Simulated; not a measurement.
Program: an electronic-structure code.

Input file:

```yaml
crystal:
  lattice:
    - [-2.45818, 4.257693, 5.4084]
    - [4.91636, 0.0, 5.4084]
    - [4.91636, 8.515385, 0.0]
  atoms:
    - { symbol: Si, position: [0.1057653, 0.5668108, 0.9469723] }
    - { symbol: Si, position: [0.3964037, 0.9389563, 0.0355804] }
    - { symbol: Si, position: [0.0100336, -0.0039578, 0.2610255] }
    - { symbol: O, position: [0.3263772, 0.4663468, 0.9782747] }
    - { symbol: O, position: [0.9274591, 0.5190791, 0.1067132] }
    - { symbol: O, position: [0.9266401, 0.1969825, 0.3233034] }
    - { symbol: O, position: [0.1769238, 0.0291315, 0.1215324] }
    - { symbol: O, position: [0.5669135, 0.9839615, 0.0840241] }
    - { symbol: O, position: [0.5766249, 0.3086411, 0.1390524] }
    - { symbol: Si, position: [0.1007446, 0.5653311, 0.4521849] }
    - { symbol: Si, position: [0.3974978, 0.9311781, 0.5350468] }
    - { symbol: Si, position: [0.0054018, -0.0004849, 0.7654384] }
    - { symbol: O, position: [0.3241245, 0.4697223, 0.4765869] }
    - { symbol: O, position: [0.9338096, 0.5178233, 0.6075378] }
    - { symbol: O, position: [0.9193782, 0.1911208, 0.8349305] }
    - { symbol: O, position: [0.1859765, 0.0372172, 0.6082205] }
    - { symbol: O, position: [0.5674229, 0.3049104, 0.6433908] }
    - { symbol: Si, position: [0.5951745, 0.0668809, 0.1987227] }
    - { symbol: Si, position: [0.9047238, 0.4292993, 0.2869066] }
    - { symbol: Si, position: [0.5053321, 0.4935684, 0.5114936] }
    - { symbol: O, position: [0.815641, 0.970078, 0.2243927] }
    - { symbol: O, position: [0.4294059, 0.0138395, 0.3605475] }
    - { symbol: O, position: [0.428077, 0.691817, 0.5846741] }
    - { symbol: O, position: [0.6680373, 0.5315842, 0.372569] }
    - { symbol: O, position: [0.0788033, 0.4754437, 0.3314577] }
    - { symbol: O, position: [0.0791754, 0.7995748, 0.3917045] }
    - { symbol: Si, position: [0.5965543, 0.0748327, 0.699237] }
    - { symbol: Si, position: [0.9013582, 0.4314395, 0.7844994] }
    - { symbol: Si, position: [0.5009519, 0.5050651, 0.012583] }
    - { symbol: "N", position: [0.8244595, 0.9583006, 0.7268236], spin: 0.5 }
    - { symbol: O, position: [0.4297405, 0.0241906, 0.8563469] }
    - { symbol: O, position: [0.4215495, 0.697948, 0.0824558] }
    - { symbol: O, position: [0.6736245, 0.542325, 0.8678049] }
    - { symbol: O, position: [0.0689367, 0.4830867, 0.8312144] }
    - { symbol: O, position: [0.0824688, 0.8014829, 0.8932029] }
magnetization:
  spin_polarized: true
basis:
  ecutwfc: 420.0
kpoints:
  mp_grid: { grid: [2, 2, 1] }
hamiltonian:
  xc: pbesol
  pseudopotentials: { kind: paw, paw: { folder: soft_1 } }
scf:
  occupations: { method: gaussian, width: 0.02 }
  lower_state_search: "off"
  max_iter: 100
neb:
  images: 3
  f_tol: 0.05
  max_iterations: 8
  order_check: false
  final_atoms:
    - { symbol: Si, position: [0.0984683486, 0.5681983181, 0.9507658561] }
    - { symbol: Si, position: [0.4015316591, 0.9318016742, 0.0340991554] }
    - { symbol: Si, position: [4.8e-09, -4.8e-09, 0.2651350072] }
    - { symbol: O, position: [0.3198100111, 0.4657699889, 0.9738850167] }
    - { symbol: O, position: [0.9328933163, 0.5193533504, 0.1065333078] }
    - { symbol: O, position: [0.9256666538, 0.1932466795, 0.3303966474] }
    - { symbol: O, position: [0.1801899985, 0.0342300015, 0.1166749977] }
    - { symbol: O, position: [0.5671066566, 0.9806466767, 0.0826566516] }
    - { symbol: O, position: [0.5743333242, 0.3067533425, 0.1398533196] }
    - { symbol: Si, position: [0.0984683395, 0.5681983272, 0.4507658426] }
    - { symbol: Si, position: [0.4015316682, 0.9318016651, 0.5340991689] }
    - { symbol: Si, position: [1.38e-08, -1.38e-08, 0.7651350208] }
    - { symbol: O, position: [0.3198100021, 0.4657699979, 0.4738850031] }
    - { symbol: O, position: [0.9328933254, 0.5193533413, 0.6065333214] }
    - { symbol: O, position: [0.9256666629, 0.1932466704, 0.830396661] }
    - { symbol: O, position: [0.1801900075, 0.0342299925, 0.6166750113] }
    - { symbol: O, position: [0.5743333333, 0.3067533334, 0.6398533332] }
    - { symbol: Si, position: [0.5984683248, 0.0681983419, 0.2007658205] }
    - { symbol: Si, position: [0.9015316535, 0.4318016798, 0.2840991469] }
    - { symbol: Si, position: [0.4999999992, 0.5000000008, 0.5151349988] }
    - { symbol: O, position: [0.8198099874, 0.9657700126, 0.2238849811] }
    - { symbol: O, position: [0.432893331, 0.0193533357, 0.3565333298] }
    - { symbol: O, position: [0.4256666685, 0.6932466648, 0.5803966695] }
    - { symbol: O, position: [0.6801899928, 0.5342300072, 0.3666749892] }
    - { symbol: O, position: [0.0671066713, 0.480646662, 0.3326566737] }
    - { symbol: O, position: [0.0743333389, 0.8067533278, 0.3898533416] }
    - { symbol: Si, position: [0.5984683339, 0.0681983328, 0.7007658341] }
    - { symbol: Si, position: [0.9015316625, 0.4318016708, 0.7840991605] }
    - { symbol: Si, position: [0.4999999901, 0.5000000099, 0.0151349852] }
    - { symbol: "N", position: [0.5671066657, 0.9806466676, 0.5826566652] }
    - { symbol: O, position: [0.4328933401, 0.0193533266, 0.8565333434] }
    - { symbol: O, position: [0.4256666595, 0.6932466738, 0.0803966559] }
    - { symbol: O, position: [0.6801900019, 0.5342299981, 0.8666750028] }
    - { symbol: O, position: [0.0671066804, 0.4806466529, 0.8326566872] }
```

Run as:

```bash
$ dft run input.yaml --threads 4 --pin off --max-ram 10240MiB --backend cpu --events-out ev --progress --plain --runs-dir out
```

Question: Does this input run?

Answer: The program refused the input.

```
Error: invalid value for `neb.final_atoms`: lists 34 atoms but crystal.atoms has 35 — the final endpoint must contain the same atoms in the same order
```

Time and hardware: the PBEsol path search behind this (35 atoms in its input) lasted 0.03 s of wall time on 4 threads of Arm Neoverse V1. The host was shared with other jobs. The program was a development build.
